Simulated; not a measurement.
# In3As: candidate structures, part 2 of 3

2 trial structures of In3As are relaxed, then compared.

DFT PBE, scalar-relativistic, plane waves, PAW. Earlier steps stand in the parts before.

## (6) Rattled and relaxed without symmetry (candidate A)

Atoms are moved at random (σ = 0.15 Å a coordinate) and the cell is strained at random by about 1.5 %.

input.yaml

```yaml
crystal:
  lattice:
    - [5.948657208, 0.0010586585, 0.0651592974]
    - [0.0010586585, 5.9855702713, -0.0343802596]
    - [0.0651592974, -0.0343802596, 5.8715562853]
  atoms:
    - { symbol: In, position: [-0.000801048, 0.4516225039, 0.2533002614] }
    - { symbol: In, position: [-0.0039525143, 0.5274047641, 0.7493751049] }
    - { symbol: In, position: [0.2693575758, -0.0190196183, 0.4939889214] }
    - { symbol: In, position: [0.7578055639, 1.0173175576, 0.4889307826] }
    - { symbol: In, position: [0.5092710883, 0.77724522, 0.0384799005] }
    - { symbol: In, position: [0.4887313189, 0.246936599, 1.021581829] }
    - { symbol: As, position: [-0.0165871753, 1.0040221055, -0.0401094899] }
    - { symbol: As, position: [0.4961751905, 0.4944708682, 0.4944526901] }
basis:
  ecutwfc: 420
kpoints:
  mp_grid: { grid: [4, 4, 4] }
hamiltonian:
  xc: pbe
scf:
  occupations: { method: gaussian, width: 0.1 }
output:
  forces: true
  stress: true
  eigenvalues: true
relax:
  adjacent_minimum: "off"
  f_tol: 0.015
  max_steps: 120
  cell: { stress_tol: 0.15 }
```

Command:

```
> dft run input.yaml --threads 1 --pin off --max-ram 2560MiB --backend cpu --events-out ev --progress --plain --runs-dir out
```

Output:

```text
Warning: RAYON_NUM_THREADS=1 ignored (pool sized by the plan → 1); use --threads N
[... 9 set-up lines as earlier in the session ...]
Crystal: 8 atoms, lattice volume = 209.031 Å³
Basis set: ecut = 420 eV, 4051 PW (Γ), exchange–correlation on 80×90×80 points (8 copies of the dense FFT grid, shifted against one another)
Bands: 65, of which v1, the nominal top of the filled ones, is band 54 counted from 1 (53 counted from 0)
Symmetry: 1 space group operations
Space group: P1 (ITA 1), of the structure as read, at distance tolerance 5.9e-5 Å
k-points: 36 of 64 (time reversal used)
[... 8 set-up lines as earlier in the session ...]
SCF iter   1: F=—  HF=-43298.298743 eV  |F-HF|=—  |Δ(HF+E_count)|=         —  Δρ=1.52e-3  dr2=8.14e-3  ethr=1.77e-3  ⟨swp⟩=6.3  Hψ=9144  notcnv=0  defer=5
preconditioner: auto → Kerker (q_TF=auto, 2.444 Å⁻¹)  [metal: Δε(μ)=0.015 eV  Ē_g=13.867 eV  σ=0.100 eV  W_gap=0.08  n_scr=56 (ndim 8)  ℏωp=24.1 eV  f_vac=0.000  D(μ)=3.98/eV (n_scr^D=26)]
SCF iter   2: F=—  HF=-43298.294783 eV  |F-HF|=—  |Δ(HF+E_count)|=   3.96e-3  Δρ=9.63e-4  dr2=3.67e-3  ethr=7.54e-6  ⟨swp⟩=1.9  Hψ=3493  notcnv=0  defer=9
SCF iter   3: F=—  HF=-43298.294392 eV  |F-HF|=—  |Δ(HF+E_count)|=   3.91e-4  Δρ=4.01e-4  dr2=5.30e-4  ethr=3.40e-6  ⟨swp⟩=2.0  Hψ=4121  notcnv=0  defer=9
SCF iter   4: F=—  HF=-43298.294117 eV  |F-HF|=—  |Δ(HF+E_count)|=   2.75e-4  Δρ=1.98e-4  dr2=9.85e-5  ethr=4.91e-7  ⟨swp⟩=2.0  Hψ=4126  notcnv=0  defer=9
SCF iter   5: F=—  HF=-43298.294037 eV  |F-HF|=—  |Δ(HF+E_count)|=   8.06e-5  Δρ=6.08e-5  dr2=1.90e-5  ethr=9.12e-8  ⟨swp⟩=2.1  Hψ=3857  notcnv=0  defer=9
SCF iter   6: F=—  HF=-43298.294035 eV  |F-HF|=—  |Δ(HF+E_count)|=   1.78e-6  Δρ=3.75e-5  dr2=2.68e-6  ethr=1.76e-8  ⟨swp⟩=2.0  Hψ=4125  notcnv=0  defer=9
SCF iter   7: F=—  HF=-43298.294034 eV  |F-HF|=—  |Δ(HF+E_count)|=   1.31e-6  Δρ=9.83e-6  dr2=1.93e-7  ethr=2.48e-9  ⟨swp⟩=2.0  Hψ=4124  notcnv=0  defer=9
SCF iter   8: F=-43298.294034 eV  HF=-43298.294034 eV  |F-HF|=1.98e-8  |Δ(HF+E_count)|=   6.00e-8  Δρ=1.83e-6  dr2=1.51e-8  ethr=9.26e-11  ⟨swp⟩=8.6  Hψ=9562  notcnv=0
SCF 1 converged in 8 iterations: F = -43298.294034 eV  dr2 = 1.51e-8
relax step   1: F+E_penalty+E_count = -43298.29403358 eV  Δ(F+E_penalty+E_count) = +0.000e0 eV  max|allowed force component| = 1.008e0 eV/Å  Δτ_max = 0.0000 Å  P = +0.876 GPa  Ω = 209.031 Å³  (8 SCF iters, dr2 threshold 1.00e-7 eV, accepted)
Crystal: 8 atoms, lattice volume = 210.733 Å³
Basis set: ecut = 420 eV, 4091 PW (Γ), exchange–correlation on 80×90×80 points (8 copies of the dense FFT grid, shifted against one another)
[... 2 set-up lines as earlier in the session ...]
iter 1 solved again at ethr=5.62e-5 eV; its pass at ethr=3.10e-3 eV (dr2=6.07e-2 eV) is discarded
SCF iter   1: F=—  HF=-43298.479202 eV  |F-HF|=—  |Δ(HF+E_count)|=         —  Δρ=4.57e-3  dr2=6.00e-2  ethr=5.62e-5  ⟨swp⟩=1.2  Hψ=10870  notcnv=0
preconditioner: auto → Kerker (q_TF=auto, 2.441 Å⁻¹)  [metal: Δε(μ)=0.011 eV  Ē_g=13.844 eV  σ=0.100 eV  W_gap=0.06  n_scr=56 (ndim 8)  ℏωp=24.0 eV  f_vac=0.000  D(μ)=4.19/eV (n_scr^D=26)]
SCF iter   2: F=—  HF=-43298.468230 eV  |F-HF|=—  |Δ(HF+E_count)|=   1.10e-2  Δρ=2.21e-3  dr2=1.90e-2  ethr=5.56e-5  ⟨swp⟩=2.2  Hψ=3587  notcnv=0
SCF iter   3: F=—  HF=-43298.465118 eV  |F-HF|=—  |Δ(HF+E_count)|=   3.11e-3  Δρ=4.95e-4  dr2=1.57e-3  ethr=1.76e-5  ⟨swp⟩=2.1  Hψ=3828  notcnv=0
SCF iter   4: F=—  HF=-43298.464965 eV  |F-HF|=—  |Δ(HF+E_count)|=   1.53e-4  Δρ=1.65e-4  dr2=1.66e-4  ethr=1.46e-6  ⟨swp⟩=2.0  Hψ=4287  notcnv=0
SCF iter   5: F=—  HF=-43298.464812 eV  |F-HF|=—  |Δ(HF+E_count)|=   1.54e-4  Δρ=8.40e-5  dr2=3.94e-5  ethr=1.54e-7  ⟨swp⟩=2.0  Hψ=4286  notcnv=0
SCF iter   6: F=—  HF=-43298.464806 eV  |F-HF|=—  |Δ(HF+E_count)|=   5.41e-6  Δρ=2.77e-5  dr2=3.81e-6  ethr=3.65e-8  ⟨swp⟩=2.0  Hψ=2648  notcnv=0
SCF iter   7: F=-43298.464806 eV  HF=-43298.464806 eV  |F-HF|=4.33e-8  |Δ(HF+E_count)|=   2.60e-7  Δρ=6.09e-6  dr2=1.27e-7  ethr=7.41e-10  ⟨swp⟩=6.6  Hψ=9019  notcnv=0
SCF 2 converged in 7 iterations: F = -43298.464806 eV  dr2 = 1.27e-7
relax step   2: F+E_penalty+E_count = -43298.46480610 eV  Δ(F+E_penalty+E_count) = -1.708e-1 eV  max|allowed force component| = 2.697e-1 eV/Å  Δτ_max = 0.1525 Å  P = +0.212 GPa  Ω = 210.733 Å³  energy of the carried Pulay correction = -4.074e-4 eV  (7 SCF iters, dr2 threshold 8.00e-7 eV, accepted)
Crystal: 8 atoms, lattice volume = 213.579 Å³
Basis set: ecut = 420 eV, 4167 PW (Γ), exchange–correlation on 80×90×80 points (8 copies of the dense FFT grid, shifted against one another)
iter 1 solved again at ethr=5.84e-5 eV; its pass at ethr=3.10e-3 eV (dr2=6.31e-2 eV) is discarded
SCF iter   1: F=—  HF=-43298.573964 eV  |F-HF|=—  |Δ(HF+E_count)|=         —  Δρ=5.59e-3  dr2=6.30e-2  ethr=5.84e-5  ⟨swp⟩=1.2  Hψ=12630  notcnv=0
preconditioner: auto → Kerker (q_TF=auto, 2.435 Å⁻¹)  [metal: Δε(μ)=0.011 eV  Ē_g=13.821 eV  σ=0.100 eV  W_gap=0.06  n_scr=56 (ndim 8)  ℏωp=23.8 eV  f_vac=0.000  D(μ)=3.39/eV (n_scr^D=18)]
SCF iter   2: F=—  HF=-43298.560636 eV  |F-HF|=—  |Δ(HF+E_count)|=   1.33e-2  Δρ=3.02e-3  dr2=1.89e-2  ethr=5.83e-5  ⟨swp⟩=1.9  Hψ=2520  notcnv=0
SCF iter   3: F=—  HF=-43298.556354 eV  |F-HF|=—  |Δ(HF+E_count)|=   4.28e-3  Δρ=4.17e-4  dr2=5.78e-4  ethr=1.75e-5  ⟨swp⟩=2.0  Hψ=4581  notcnv=0
SCF iter   4: F=—  HF=-43298.556358 eV  |F-HF|=—  |Δ(HF+E_count)|=   3.65e-6  Δρ=1.52e-4  dr2=1.18e-4  ethr=5.35e-7  ⟨swp⟩=2.0  Hψ=4107  notcnv=0
SCF iter   5: F=—  HF=-43298.556323 eV  |F-HF|=—  |Δ(HF+E_count)|=   3.49e-5  Δρ=6.24e-5  dr2=2.32e-5  ethr=1.09e-7  ⟨swp⟩=2.0  Hψ=4287  notcnv=0
SCF iter   6: F=—  HF=-43298.556318 eV  |F-HF|=—  |Δ(HF+E_count)|=   5.48e-6  Δρ=2.62e-5  dr2=2.78e-6  ethr=2.15e-8  ⟨swp⟩=2.0  Hψ=4287  notcnv=0
SCF iter   7: F=-43298.556317 eV  HF=-43298.556317 eV  |F-HF|=3.02e-7  |Δ(HF+E_count)|=   2.77e-7  Δρ=1.01e-5  dr2=3.50e-7  ethr=7.41e-10  ⟨swp⟩=6.1  Hψ=10294  notcnv=0
SCF 3 converged in 7 iterations: F = -43298.556317 eV  dr2 = 3.50e-7
relax step   3: F+E_penalty+E_count = -43298.55631711 eV  Δ(F+E_penalty+E_count) = -9.151e-2 eV  max|allowed force component| = 1.937e-1 eV/Å  Δτ_max = 0.1719 Å  P = -0.255 GPa  Ω = 213.579 Å³  energy of the carried Pulay correction = -1.079e-3 eV  (7 SCF iters, dr2 threshold 8.00e-7 eV, accepted)
[... from here on, the SCF cycles and remarks between the steps are left out ...]
relax step   4: F+E_penalty+E_count = -43298.62426423 eV  Δ(F+E_penalty+E_count) = -6.795e-2 eV  max|allowed force component| = 1.519e-1 eV/Å  Δτ_max = 0.1951 Å  P = +0.019 GPa  Ω = 213.597 Å³  energy of the carried Pulay correction = -1.084e-3 eV  (7 SCF iters, dr2 threshold 8.00e-7 eV, accepted)
relax step   5: F+E_penalty+E_count = -43298.66023535 eV  Δ(F+E_penalty+E_count) = -3.597e-2 eV  max|allowed force component| = 2.260e-1 eV/Å  Δτ_max = 0.1915 Å  P = +0.271 GPa  Ω = 214.083 Å³  energy of the carried Pulay correction = -1.197e-3 eV  (7 SCF iters, dr2 threshold 8.00e-7 eV, accepted)
relax step   6: F+E_penalty+E_count = -43298.76191989 eV  Δ(F+E_penalty+E_count) = -1.017e-1 eV  max|allowed force component| = 1.509e-1 eV/Å  Δτ_max = 0.2000 Å  P = +0.167 GPa  Ω = 215.059 Å³  energy of the carried Pulay correction = -1.424e-3 eV  (8 SCF iters, dr2 threshold 8.00e-7 eV, accepted)
relax step   7: F+E_penalty+E_count = -43298.83649250 eV  Δ(F+E_penalty+E_count) = -7.457e-2 eV  max|allowed force component| = 2.314e-1 eV/Å  Δτ_max = 0.1978 Å  P = +0.358 GPa  Ω = 216.068 Å³  energy of the carried Pulay correction = -1.658e-3 eV  (8 SCF iters, dr2 threshold 8.00e-7 eV, accepted)
relax step   8: F+E_penalty+E_count = -43298.91567092 eV  Δ(F+E_penalty+E_count) = -7.918e-2 eV  max|allowed force component| = 7.214e-2 eV/Å  Δτ_max = 0.2000 Å  P = -0.037 GPa  Ω = 217.774 Å³  energy of the carried Pulay correction = -2.049e-3 eV  (7 SCF iters, dr2 threshold 8.00e-7 eV, accepted)
relax step   9: F+E_penalty+E_count = -43298.95813889 eV  Δ(F+E_penalty+E_count) = -4.247e-2 eV  max|allowed force component| = 8.054e-2 eV/Å  Δτ_max = 0.2000 Å  P = +0.179 GPa  Ω = 215.606 Å³  energy of the carried Pulay correction = -1.551e-3 eV  (8 SCF iters, dr2 threshold 4.28e-7 eV, accepted)
relax step  10: F+E_penalty+E_count = -43298.98267654 eV  Δ(F+E_penalty+E_count) = -2.454e-2 eV  max|allowed force component| = 2.487e-1 eV/Å  Δτ_max = 0.1914 Å  P = +0.259 GPa  Ω = 214.509 Å³  energy of the carried Pulay correction = -1.296e-3 eV  (8 SCF iters, dr2 threshold 8.00e-7 eV, accepted)
relax step  11: F+E_penalty+E_count = -43299.01015001 eV  Δ(F+E_penalty+E_count) = -2.747e-2 eV  max|allowed force component| = 7.814e-2 eV/Å  Δτ_max = 0.0550 Å  P = +0.106 GPa  Ω = 215.206 Å³  energy of the carried Pulay correction = -1.458e-3 eV  (7 SCF iters, dr2 threshold 8.00e-7 eV, accepted)
relax step  12: F+E_penalty+E_count = -43299.04220825 eV  Δ(F+E_penalty+E_count) = -3.206e-2 eV  max|allowed force component| = 1.269e-1 eV/Å  Δτ_max = 0.0721 Å  P = +0.257 GPa  Ω = 214.494 Å³  energy of the carried Pulay correction = -1.293e-3 eV  (7 SCF iters, dr2 threshold 8.00e-7 eV, accepted)
relax step  13: F+E_penalty+E_count = -43299.07997554 eV  Δ(F+E_penalty+E_count) = -3.777e-2 eV  max|allowed force component| = 1.050e-1 eV/Å  Δτ_max = 0.1596 Å  P = +0.167 GPa  Ω = 214.325 Å³  energy of the carried Pulay correction = -1.254e-3 eV  (8 SCF iters, dr2 threshold 8.00e-7 eV, accepted)
relax step  14: F+E_penalty+E_count = -43299.12165011 eV  Δ(F+E_penalty+E_count) = -4.167e-2 eV  max|allowed force component| = 9.979e-2 eV/Å  Δτ_max = 0.2000 Å  P = -0.105 GPa  Ω = 215.181 Å³  energy of the carried Pulay correction = -1.453e-3 eV  (8 SCF iters, dr2 threshold 8.00e-7 eV, accepted)
relax step  15: F+E_penalty+E_count = -43299.13825533 eV  Δ(F+E_penalty+E_count) = -1.661e-2 eV  max|allowed force component| = 1.339e-1 eV/Å  Δτ_max = 0.1977 Å  P = -0.239 GPa  Ω = 213.975 Å³  energy of the carried Pulay correction = -1.172e-3 eV  (7 SCF iters, dr2 threshold 8.00e-7 eV, accepted)
relax step  16: F+E_penalty+E_count = -43299.15361664 eV  Δ(F+E_penalty+E_count) = -1.536e-2 eV  max|allowed force component| = 6.886e-2 eV/Å  Δτ_max = 0.1827 Å  P = +0.106 GPa  Ω = 212.995 Å³  energy of the carried Pulay correction = -9.426e-4 eV  (8 SCF iters, dr2 threshold 8.00e-7 eV, accepted)
relax step  17: F+E_penalty+E_count = -43299.15105144 eV  Δ(F+E_penalty+E_count) = +2.565e-3 eV  max|allowed force component| = 1.734e-1 eV/Å  Δτ_max = 0.0972 Å  P = -0.009 GPa  Ω = 212.033 Å³  energy of the carried Pulay correction = -7.158e-4 eV  (7 SCF iters, dr2 threshold 8.00e-7 eV, rejected (line search))
relax step  18: F+E_penalty+E_count = -43299.16833853 eV  Δ(F+E_penalty+E_count) = -1.472e-2 eV  max|allowed force component| = 4.113e-2 eV/Å  Δτ_max = 0.0351 Å  P = +0.031 GPa  Ω = 212.956 Å³  energy of the carried Pulay correction = -9.333e-4 eV  (10 SCF iters, accepted)
relax step  19: F+E_penalty+E_count = -43299.19402655 eV  Δ(F+E_penalty+E_count) = -2.569e-2 eV  max|allowed force component| = 7.885e-2 eV/Å  Δτ_max = 0.0957 Å  P = -0.077 GPa  Ω = 212.095 Å³  energy of the carried Pulay correction = -7.305e-4 eV  (8 SCF iters, dr2 threshold 3.52e-7 eV, accepted)
relax step  20: F+E_penalty+E_count = -43299.22505048 eV  Δ(F+E_penalty+E_count) = -3.102e-2 eV  max|allowed force component| = 1.945e-1 eV/Å  Δτ_max = 0.1458 Å  P = +0.073 GPa  Ω = 211.065 Å³  energy of the carried Pulay correction = -4.863e-4 eV  (8 SCF iters, dr2 threshold 8.00e-7 eV, accepted)
relax step  21: F+E_penalty+E_count = -43299.16222357 eV  Δ(F+E_penalty+E_count) = +6.283e-2 eV  max|allowed force component| = 6.506e-1 eV/Å  Δτ_max = 0.1953 Å  P = +0.870 GPa  Ω = 211.638 Å³  energy of the carried Pulay correction = -6.223e-4 eV  (7 SCF iters, dr2 threshold 8.00e-7 eV, rejected (line search))
Crystal: 8 atoms, lattice volume = 212.296 Å³
Basis set: ecut = 420 eV, 4153 PW (Γ), exchange–correlation on 80×90×80 points (8 copies of the dense FFT grid, shifted against one another)
iter 1 solved again at ethr=2.30e-5 eV; its pass at ethr=3.10e-3 eV (dr2=2.48e-2 eV) is discarded
SCF iter   1: F=—  HF=-43299.263399 eV  |F-HF|=—  |Δ(HF+E_count)|=         —  Δρ=4.21e-3  dr2=2.40e-2  ethr=2.30e-5  ⟨swp⟩=2.0  Hψ=13576  notcnv=0
preconditioner: auto → Kerker (q_TF=auto, 2.438 Å⁻¹)  [metal: Δε(μ)=0.025 eV  Ē_g=14.075 eV  σ=0.100 eV  W_gap=0.14  n_scr=50 (ndim 8)  ℏωp=23.9 eV  f_vac=0.000  D(μ)=1.23/eV (n_scr^D=2)]
SCF iter   2: F=—  HF=-43299.259045 eV  |F-HF|=—  |Δ(HF+E_count)|=   4.35e-3  Δρ=2.19e-3  dr2=7.88e-3  ethr=2.22e-5  ⟨swp⟩=2.0  Hψ=3910  notcnv=0
SCF iter   3: F=—  HF=-43299.258043 eV  |F-HF|=—  |Δ(HF+E_count)|=   1.00e-3  Δρ=4.18e-4  dr2=6.78e-4  ethr=7.30e-6  ⟨swp⟩=2.0  Hψ=4094  notcnv=0
SCF iter   4: F=—  HF=-43299.257971 eV  |F-HF|=—  |Δ(HF+E_count)|=   7.13e-5  Δρ=1.50e-4  dr2=1.37e-4  ethr=6.28e-7  ⟨swp⟩=2.0  Hψ=4285  notcnv=0
SCF iter   5: F=—  HF=-43299.257906 eV  |F-HF|=—  |Δ(HF+E_count)|=   6.48e-5  Δρ=7.46e-5  dr2=2.87e-5  ethr=1.26e-7  ⟨swp⟩=2.0  Hψ=4283  notcnv=0
SCF iter   6: F=—  HF=-43299.257907 eV  |F-HF|=—  |Δ(HF+E_count)|=   6.85e-7  Δρ=2.45e-5  dr2=3.76e-6  ethr=2.66e-8  ⟨swp⟩=2.1  Hψ=3072  notcnv=0
SCF iter   7: F=—  HF=-43299.257857 eV  |F-HF|=—  |Δ(HF+E_count)|=   5.02e-5  Δρ=8.63e-6  dr2=3.99e-7  ethr=3.48e-9  ⟨swp⟩=2.0  Hψ=4286  notcnv=0
SCF iter   8: F=—  HF=-43299.257857 eV  |F-HF|=—  |Δ(HF+E_count)|=   1.74e-7  Δρ=4.99e-6  dr2=1.19e-7  ethr=3.69e-10  ⟨swp⟩=3.0  Hψ=4469  notcnv=0
SCF iter   9: F=—  HF=-43299.257857 eV  |F-HF|=—  |Δ(HF+E_count)|=   6.46e-9  Δρ=1.86e-6  dr2=1.73e-8  ethr=1.10e-10  ⟨swp⟩=2.0  Hψ=4285  notcnv=0
SCF iter  10: F=—  HF=-43299.257857 eV  |F-HF|=—  |Δ(HF+E_count)|=   1.44e-9  Δρ=5.99e-7  dr2=1.67e-9  ethr=1.61e-11  ⟨swp⟩=2.0  Hψ=2769  notcnv=0
SCF iter  11: F=-43299.257857 eV  HF=-43299.257857 eV  |F-HF|=7.28e-11  |Δ(HF+E_count)|=  1.31e-10  Δρ=2.27e-7  dr2=1.81e-10  ethr=1.00e-12  ⟨swp⟩=5.5  Hψ=9122  notcnv=0
SCF 22 converged in 11 iterations: F = -43299.257857 eV  dr2 = 1.81e-10
relax step  22: F+E_penalty+E_count = -43299.25785675 eV  Δ(F+E_penalty+E_count) = -3.281e-2 eV  max|allowed force component| = 9.119e-2 eV/Å  Δτ_max = 0.0942 Å  P = -0.037 GPa  Ω = 212.296 Å³  energy of the carried Pulay correction = -7.780e-4 eV  (11 SCF iters, accepted)
Step cancelled. What follows is not a result of the run: it is the report of the last solve that finished, which converged after 11 SCF iterations.
Free energy (F): -43299.257857 eV
Harris-Foulkes:  -43299.257857 eV  (|F-HF|=7.28e-11)
Internal energy: -43299.251699 eV  (E = F + TS)
E sigma→0 (E₀):  -43299.254778 eV
Entropy (-TS):   -0.006157 eV (-0.770 meV/atom)
Fermi energy:    9.335854 eV
--- Per-component energies (eV) ---
  E_band       = -691.673277
  E_kinetic    = 1653.554282
  E_local      = -10464.294076  (includes V_loc(G=0)·N_el)
  E_nonlocal   = 854.853635
  E_hartree    = 4676.213419
  E_xc         = -1452.943562
  E_vxc        = -756.412409  (∫ρ·V_xc dr)
  E_paw        = -28584.189961  (= ΣΔE_a)
  E_vpaw       = -1331.802009  (= ΣTr[D̂ρ^β])
  E_aug_tail   = 0.000430  (compensation charges beyond the density's cutoff)
  E_ewald      = -9982.445866
  E_smearing   = -0.006157  (= −TS)
  E_closure    = 0.000000  (closes the sum)
  Σ components = -43299.257857   (vs F -43299.257857, Δ=0.00e0)
--- Forces (eV/Å), atoms counted from 1 ---
  atom   1  In    -0.02308719     0.01728605     0.00606991
  atom   2  In     0.09118977     0.03941499     0.01360772
  atom   3  In    -0.02018557     0.00133378     0.01558932
  atom   4  In     0.03298821     0.03989067     0.00500114
  atom   5  In    -0.05678646    -0.04001885     0.02262419
  atom   6  In     0.01118553    -0.00731035    -0.03620331
  atom   7  As    -0.02827665    -0.02551282    -0.01025539
  atom   8  As    -0.00702723    -0.02508228    -0.01643470
  max |Σ_I F_I| component: 1.20e-6 eV/Å
--- Stress (GPa, compression-positive) ---
       -0.108849       0.056719      -0.001452
        0.056719      -0.114316       0.010954
       -0.001452       0.010954      -0.000078
  P = ⅓ Tr σ = -0.0744 GPa (-0.744 kbar)
--- Band table (eV; the first three rows and the last of 36) ---
  k-point 0: bands = ["-26.1484", "-26.1387", "-26.1350", "-26.1158", "-26.1130", "-26.0331", "-26.0235", "-26.0128", "-25.9886", "-25.9833", "-5.4278", "-5.3521", "-5.3283", "-5.3116", "-5.2902", "-5.2632", "-5.2598", "-5.2409", "-5.2107", "-5.1966", "-5.1795", "-5.1764", "-5.1579", "-5.1488", "-5.1225", "-5.1161", "-5.1119", "-5.1017", "-5.0833", "-5.0677", "-5.0593", "-5.0526", "-5.0310", "-5.0267", "-5.0163", "-5.0127", "-5.0015", "-4.9801", "-4.9613", "-4.9524", "-2.0888", "-0.7281", "2.9335", "3.9437", "4.1228", "5.0900", "5.2448", "5.6327", "6.0880", "6.1647", "6.5287", "7.5265", "8.0709", "8.4416", "9.6573", "10.0108", "10.5420", "11.2368", "11.6748", "12.2017", "12.7890", "13.1966", "13.7433", "14.5509", "14.7005"]
  k-point 1: bands = ["-26.1484", "-26.1389", "-26.1350", "-26.1158", "-26.1130", "-26.0331", "-26.0236", "-26.0129", "-25.9887", "-25.9833", "-5.4232", "-5.3605", "-5.3424", "-5.3198", "-5.3088", "-5.2847", "-5.2576", "-5.2486", "-5.2312", "-5.2175", "-5.1868", "-5.1687", "-5.1543", "-5.1299", "-5.1172", "-5.1089", "-5.0947", "-5.0896", "-5.0821", "-5.0663", "-5.0530", "-5.0489", "-5.0409", "-5.0259", "-5.0119", "-4.9993", "-4.9898", "-4.9766", "-4.9429", "-4.9251", "-1.9015", "-0.8717", "2.5003", "3.6811", "3.9976", "4.3644", "5.0825", "5.8937", "6.2274", "6.7333", "7.6416", "8.0078", "8.2872", "8.6716", "8.9188", "9.8516", "10.6138", "10.8975", "11.8813", "12.2346", "12.6314", "13.7562", "14.2110", "14.6836", "14.8083"]
  k-point 2: bands = ["-26.1484", "-26.1388", "-26.1350", "-26.1158", "-26.1129", "-26.0330", "-26.0236", "-26.0128", "-25.9887", "-25.9832", "-5.4147", "-5.3882", "-5.3460", "-5.3407", "-5.3245", "-5.2850", "-5.2760", "-5.2527", "-5.2305", "-5.2191", "-5.1801", "-5.1662", "-5.1541", "-5.1220", "-5.1108", "-5.1009", "-5.0934", "-5.0817", "-5.0747", "-5.0719", "-5.0590", "-5.0459", "-5.0431", "-5.0261", "-5.0010", "-4.9936", "-4.9761", "-4.9482", "-4.9236", "-4.9192", "-1.5908", "-1.1247", "1.9544", "3.4454", "3.8909", "4.5808", "4.8308", "6.2159", "6.6471", "6.9566", "7.5217", "7.7532", "8.2142", "8.6594", "8.9726", "10.6221", "11.0366", "11.2526", "12.0126", "12.6994", "13.3334", "13.7732", "14.0852", "14.2563", "14.6213"]
  k-point 35: bands = ["-26.1484", "-26.1389", "-26.1351", "-26.1158", "-26.1131", "-26.0330", "-26.0236", "-26.0130", "-25.9887", "-25.9834", "-5.4196", "-5.3677", "-5.3339", "-5.3251", "-5.3063", "-5.2735", "-5.2532", "-5.2405", "-5.2033", "-5.1942", "-5.1802", "-5.1705", "-5.1611", "-5.1342", "-5.1340", "-5.1237", "-5.1078", "-5.1007", "-5.0935", "-5.0882", "-5.0570", "-5.0479", "-5.0354", "-5.0263", "-4.9998", "-4.9940", "-4.9708", "-4.9605", "-4.9395", "-4.9252", "-1.3888", "-1.1824", "2.5577", "2.7076", "3.3017", "3.4906", "4.7822", "4.9762", "7.6370", "7.7338", "8.7121", "8.9846", "9.7139", "9.7541", "10.1428", "10.5809", "10.7019", "11.3596", "11.7305", "12.0663", "12.3776", "12.6217", "13.1632", "13.9824", "14.1278"]
End of that report.
Error: SIGTERM received: cancelled by the caller after 22 completed ionic steps
```

Wall time 13 min (1 thread of Intel Xeon 6975P-C (Granite Rapids), shared host).

Time ran out before the run ended; nothing from it is used below.

## (7) Candidate B: Cu3Pd type (P4/mmm, No. 123)

It takes space group P4/mmm (No. 123, tetragonal). The conventional cell has a = 4.654 Å, b = 4.654 Å, c = 4.606 Å, α = 90.00°, β = 90.00°, γ = 90.00°. In (site symmetry mmm) has 8 In at 3.27 to 3.29 Å and 4 As at 3.27 Å as nearest neighbours. In (site symmetry 4/mmm) is surrounded by 8 In at 3.27 Å and 4 As at 3.29 Å. As (site symmetry 4/mmm) has 12 In at 3.27 to 3.29 Å as nearest neighbours.

```
CELL_PARAMETERS angstrom
4.65434 0.00000 0.00000
0.00000 4.65434 0.00000
0.00000 0.00000 4.60650
ATOMIC_POSITIONS crystal
In 0.00000 0.50000 0.50000
In 0.50000 0.00000 0.50000
In 0.50000 0.50000 0.00000
As 0.00000 0.00000 0.00000
```

(Continued in part 3 of 3.)
